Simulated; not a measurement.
**ScB (triplet): from Hartree-Fock to the top rungs at distance Sc1–B2 = 3.493 Å, def2-SVP**

How much of the correlation energy of ScB (triplet) does each wave-function method recover here?

The runs use an electronic-structure code, Gaussian basis; def2-SVP, core rule «outside noble gas», up to 10 orbitals frozen.

To be run: UHF; CCSD(T) on ROHF; CCSD(T) on UHF; CISD; CCSDT(Q) on ROHF; CCSDT(Q) on UHF; CASSCF and MRCISD+Q, 4 electrons in 4 orbitals; CASSCF and NEVPT2, 4 electrons in 4 orbitals; Full CI.

46 further runs of the same task are left out: 22 for a known fault of the program, 13 that didn't finish, 11 set aside as unsound or not needed.

### 1 What is computed

The geometry derives from a PBE0/def2-TZVP stationary point (not a proven minimum). One bond is set to the value named and the two fragments are kept rigid.

2 atoms, charge 0, spin multiplicity 3.

Atoms are counted from 1 here; the program's logs count them from 0.

No contacts short enough for the rule that draws bonds.

In the tables R marks a restricted open-shell determinant and U an unrestricted one; 'pair' is the active space of 4 electrons in 4 orbitals; energies count from the table's Hartree-Fock row.

### 2 UHF

The input, in.yaml:

```yaml
crystal:
  periodic: [false, false, false]
  atoms:
    - {symbol: Sc, position_ang: [0.000000, 0.000000, 0.000000]}
    - {symbol: B, position_ang: [0.000000, 0.000000, 3.493000]}
basis:
  gaussian: {orbitals: def2-SVP}
magnetization: {spin_polarized: true, initial_magnetization: 2}
hamiltonian: {xc: hf}
output: {orbitals: {seedname: orbitals}}
```

Launch:

```sh
$ dft run in.yaml --threads 1 --pin off --events-out ev --progress --plain --max-ram 2393MiB
```

Standard output, cut to the lines that bear on the results:

```text
Functional definition: HF
  name "HF"
  cite "Fock, Z. Phys. 61, 126 (1930) doi:10.1007/BF01340294"
  parent pbe
[...]
492 factors; integrals over basis functions are off by at most 2.1e-4 eV
[...]
mean field -21337.33278990 eV, -784.1325170653 hartree, gradient 8.0e-6 eV, S^2 2.553250; 20 other end points of the search recorded, 0 dependent functions left out
reference -21337.33278990 eV, -784.1325170653 hartree; 14, 12 occupied and 31, 33 virtual orbitals, 492 factors
Total energy: -21337.33278990 eV, -784.1325170653 hartree
```

It took 14 s on 1 thread of Arm Neoverse N1, shared host.

From the report: ⟨S²⟩ of the determinant 2.553 (pure triplet: 2.00). The determinant is far from a pure spin state, so its energy mixes those of several spin states (harmless only where they are near-degenerate, as at dissociation).

### 3 CCSD(T) on ROHF

The input, in.yaml:

```yaml
crystal:
  periodic: [false, false, false]
  atoms:
    - {symbol: Sc, position_ang: [0.000000, 0.000000, 0.000000]}
    - {symbol: B, position_ang: [0.000000, 0.000000, 3.493000]}
basis:
  gaussian: {orbitals: def2-SVP}
magnetization: {spin_polarized: false, initial_magnetization: 2}
correlation: {method: ccsd_t, electrons: outside_noble_gas}
```

The command is unchanged.

Standard output, cut to the lines that bear on the results:

```text
Functional definition: HF
  name "HF"
  cite "Fock, Z. Phys. 61, 126 (1930) doi:10.1007/BF01340294"
  parent pbe
[...]
492 factors; integrals over basis functions are off by at most 2.1e-4 eV
[...]
mean field -21337.10704721 eV, -784.1242211743 hartree, gradient 1.2e-6 eV, S^2 2.000000; 45 other end points of the search recorded, 0 dependent functions left out
[...]
determinant -21337.10704721 eV, -784.1242211743 hartree, with singles and doubles -21339.80544272 eV, -784.2233853804 hartree
determinant -21337.09809964 eV, -784.1238923571 hartree, with singles and doubles -21339.80365078 eV, -784.2233195276 hartree
determinant -21337.09544414 eV, -784.1237947695 hartree, with singles and doubles -21339.80044212 eV, -784.2232016115 hartree
determinant -21337.09307164 eV, -784.1237075817 hartree, with singles and doubles -21339.79052800 eV, -784.2228372743 hartree
[...]
determinant -21337.09307164 eV, -784.1237075817 hartree, with singles and doubles -21339.78952196 eV, -784.2228003030 hartree
determinant -21337.08623893 eV, -784.1234564841 hartree, with singles and doubles -21339.79314180 eV, -784.2229333300 hartree
determinant -21337.08623893 eV, -784.1234564841 hartree, with singles and doubles -21339.79190565 eV, -784.2228879021 hartree
unrestricted determinant -21337.33278990 eV, -784.1325170653 hartree, S^2 2.5532
10 core orbitals not correlated: weight in the atoms' cores, before any rotation towards them, 1.000 or more for the frozen orbitals, at most 0.000 for the correlated occupied ones
reference -21337.09809964 eV, -784.1238923571 hartree; 4, 2 occupied and 31, 33 virtual orbitals, 492 factors
second order -1.77820757 eV of doubles, -0.05718350 eV of singles
cycle   1  -2.70443825 eV  change    2.4e-6 eV  update   6.5e-6
[...]
cycle   3  -2.70443420 eV  change    2.9e-7 eV  update   5.8e-6
perturbative correction -0.08272768 eV, -0.0030401863 hartree
Total energy: -21339.88526152 eV, -784.2263186671 hartree
```

It took 56 s on 1 thread of Arm Neoverse N1, shared host.

From the report: correlation -2.7872 eV; T1 0.046; largest double amplitude 0.13.

### 4 CCSD(T) on UHF

in.yaml: that of step 3 with these lines changed.

```diff
@@ -7,3 +7,3 @@
   gaussian: {orbitals: def2-SVP}
-magnetization: {spin_polarized: false, initial_magnetization: 2}
+magnetization: {spin_polarized: true, initial_magnetization: 2}
 correlation: {method: ccsd_t, electrons: outside_noble_gas}
```

Launched as before.

Standard output, cut to the lines that bear on the results:

```text
Functional definition: HF
  name "HF"
  cite "Fock, Z. Phys. 61, 126 (1930) doi:10.1007/BF01340294"
  parent pbe
[...]
492 factors; integrals over basis functions are off by at most 2.1e-4 eV
[...]
mean field -21337.33278990 eV, -784.1325170653 hartree, gradient 1.4e-6 eV, S^2 2.553250; 39 other end points of the search recorded, 0 dependent functions left out
determinant -21337.33278990 eV, -784.1325170653 hartree, with singles and doubles -21339.77774872 eV, -784.2223676447 hartree
determinant -21337.33260699 eV, -784.1325103432 hartree, with singles and doubles -21339.77733431 eV, -784.2223524153 hartree
determinant -21337.28365933 eV, -784.1307115501 hartree, with singles and doubles -21339.79955023 eV, -784.2231688353 hartree
determinant -21337.27952644 eV, -784.1305596692 hartree, with singles and doubles -21339.75790488 eV, -784.2216383969 hartree
[...]
determinant -21337.20387002 eV, -784.1277793472 hartree, with singles and doubles -21339.81267832 eV, -784.2236512835 hartree
determinant -21337.18834985 eV, -784.1272089913 hartree, with singles and doubles -21339.76701074 eV, -784.2219730310 hartree
determinant -21337.17997699 eV, -784.1269012945 hartree, with singles and doubles -21339.77860920 eV, -784.2223992665 hartree
[...]
10 core orbitals not correlated: weight in the atoms' cores, before any rotation towards them, 1.000 or more for the frozen orbitals, at most 0.000 for the correlated occupied ones
reference -21337.20619507 eV, -784.1278647910 hartree; 4, 2 occupied and 31, 33 virtual orbitals, 492 factors
second order -1.74420201 eV of doubles, -0.00000000 eV of singles
cycle   1  -2.61662801 eV  change    6.1e-6 eV  update   6.6e-5
[...]
cycle   5  -2.61663106 eV  change  -7.1e-10 eV  update   4.6e-6
perturbative correction -0.08225440 eV, -0.0030227935 hartree
Total energy: -21339.90508053 eV, -784.2270470025 hartree
```

Wall time 54 s (1 thread of Arm Neoverse N1, shared host).

From the report: ⟨S²⟩ of the determinant 2.019 (pure triplet: 2.00); correlation -2.6989 eV; T1 0.038; largest double amplitude 0.15.

### 5 CISD

The input, in.yaml:

```yaml
crystal:
  periodic: [false, false, false]
  atoms:
    - {symbol: Sc, position_ang: [0.000000, 0.000000, 0.000000]}
    - {symbol: B, position_ang: [0.000000, 0.000000, 3.493000]}
basis:
  gaussian: {orbitals: def2-SVP}
magnetization: {spin_polarized: false, initial_magnetization: 2}
correlation: {active_space: {ras: {orbitals: [2, 2, 31], electrons: 6, max_holes: 2, max_particles: 2}, fixed_orbitals: true}}
```

Launched as before.

Standard output, cut to the lines that bear on the results:

```text
Functional definition: HF
  name "HF"
  cite "Fock, Z. Phys. 61, 126 (1930) doi:10.1007/BF01340294"
  parent pbe
[...]
492 factors; integrals over basis functions are off by at most 2.1e-4 eV
[...]
mean field -21337.10704721 eV, -784.1242211743 hartree, gradient 1.2e-6 eV, S^2 2.000000; 22 other end points of the search recorded, 0 dependent functions left out
reference -21337.10704721 eV, -784.1242211743 hartree; 14, 12 occupied and 31, 33 virtual orbitals, 492 factors
state -21339.64789949 eV, -784.2175957734 hartree
Total energy: -21339.64789949 eV, -784.2175957734 hartree
```

Wall time 12 s (1 thread of Arm Neoverse N1, shared host).

From the report: 10,136 determinants.

### 6 CCSDT(Q) on ROHF

in.yaml: that of step 5 with these lines changed.

```diff
@@ -8,2 +8,2 @@
 magnetization: {spin_polarized: false, initial_magnetization: 2}
-correlation: {active_space: {ras: {orbitals: [2, 2, 31], electrons: 6, max_holes: 2, max_particles: 2}, fixed_orbitals: true}}
+correlation: {method: ccsdt_q, electrons: outside_noble_gas}
```

Same command.

Standard output, cut to the lines that bear on the results:

```text
Functional definition: HF
  name "HF"
  cite "Fock, Z. Phys. 61, 126 (1930) doi:10.1007/BF01340294"
  parent pbe
[...]
832 factors; integrals over basis functions are off by at most 2.4e-7 eV
[...]
mean field -21337.10707817 eV, -784.1242223120 hartree, gradient 5.8e-6 eV, S^2 2.000000; 46 other end points of the search recorded, 0 dependent functions left out
[...]
determinant -21337.10707817 eV, -784.1242223120 hartree, with singles and doubles -21339.80553293 eV, -784.2233886954 hartree
determinant -21337.09812941 eV, -784.1238934512 hartree, with singles and doubles -21339.80373890 eV, -784.2233227661 hartree
determinant -21337.09547413 eV, -784.1237958716 hartree, with singles and doubles -21339.80053158 eV, -784.2232048991 hartree
determinant -21337.09310686 eV, -784.1237088760 hartree, with singles and doubles -21339.79062038 eV, -784.2228406694 hartree
[...]
determinant -21337.09310686 eV, -784.1237088760 hartree, with singles and doubles -21339.78961551 eV, -784.2228037411 hartree
determinant -21337.08626922 eV, -784.1234575973 hartree, with singles and doubles -21339.79322730 eV, -784.2229364720 hartree
determinant -21337.08626922 eV, -784.1234575973 hartree, with singles and doubles -21339.79199283 eV, -784.2228911059 hartree
unrestricted determinant -21337.33283287 eV, -784.1325186441 hartree, S^2 2.5533
10 core orbitals not correlated: weight in the atoms' cores, before any rotation towards them, 1.000 or more for the frozen orbitals, at most 0.000 for the correlated occupied ones
reference -21337.09812941 eV, -784.1238934512 hartree; 4, 2 occupied and 31, 33 virtual orbitals, 832 factors
second order -1.77827723 eV of doubles, -0.05718362 eV of singles
cycle   1  -2.33612996 eV  change   -5.0e-1 eV  update   9.7e-2
[...]
cycle 103  -2.83463874 eV  change   -5.4e-8 eV  update   5.3e-7
perturbative correction -0.00476945 eV, -0.0001752740 hartree
Total energy: -21339.93753759 eV, -784.2282397774 hartree
```

Wall time 1.9 min (1 thread of Arm Neoverse N1, shared host).

From the report: correlation -2.8394 eV; T1 0.047; largest double amplitude 0.16.

### 7 CCSDT(Q) on UHF

in.yaml: that of step 6 with these lines changed.

```diff
@@ -7,3 +7,3 @@
   gaussian: {orbitals: def2-SVP}
-magnetization: {spin_polarized: false, initial_magnetization: 2}
+magnetization: {spin_polarized: true, initial_magnetization: 2}
 correlation: {method: ccsdt_q, electrons: outside_noble_gas}
```

Same command.

Standard output, cut to the lines that bear on the results:

```text
Functional definition: HF
  name "HF"
  cite "Fock, Z. Phys. 61, 126 (1930) doi:10.1007/BF01340294"
  parent pbe
[...]
832 factors; integrals over basis functions are off by at most 2.4e-7 eV
[...]
mean field -21337.33283287 eV, -784.1325186441 hartree, gradient 1.1e-6 eV, S^2 2.553265; 38 other end points of the search recorded, 0 dependent functions left out
determinant -21337.33283287 eV, -784.1325186441 hartree, with singles and doubles -21339.77783270 eV, -784.2223707309 hartree
determinant -21337.33265006 eV, -784.1325119261 hartree, with singles and doubles -21339.77741908 eV, -784.2223555304 hartree
determinant -21337.28370286 eV, -784.1307131498 hartree, with singles and doubles -21339.79964199 eV, -784.2231722075 hartree
determinant -21337.27956609 eV, -784.1305611261 hartree, with singles and doubles -21339.75799132 eV, -784.2216415735 hartree
[...]
determinant -21337.20390707 eV, -784.1277807087 hartree, with singles and doubles -21339.81284092 eV, -784.2236572592 hartree
determinant -21337.18838305 eV, -784.1272102115 hartree, with singles and doubles -21339.76709879 eV, -784.2219762670 hartree
determinant -21337.18001448 eV, -784.1269026722 hartree, with singles and doubles -21339.77869855 eV, -784.2224025502 hartree
10 core orbitals not correlated: weight in the atoms' cores, before any rotation towards them, 1.000 or more for the frozen orbitals, at most 0.000 for the correlated occupied ones
reference -21337.20622628 eV, -784.1278659379 hartree; 4, 2 occupied and 31, 33 virtual orbitals, 832 factors
second order -1.74426969 eV of doubles, -0.00000000 eV of singles
cycle   1  -2.23448783 eV  change   -4.9e-1 eV  update   9.7e-2
[...]
cycle   3  -2.74236818 eV  change    2.9e-7 eV  update   7.5e-7
perturbative correction -0.00381063 eV, -0.0001400380 hartree
Total energy: -21339.95240509 eV, -784.2287861478 hartree
```

It took 1.8 min on 1 thread of Arm Neoverse N1, shared host.

From the report: ⟨S²⟩ of the determinant 2.019 (pure triplet: 2.00); correlation -2.7462 eV; T1 0.041; largest double amplitude 0.17.

(Continued in part 2 of 2.)
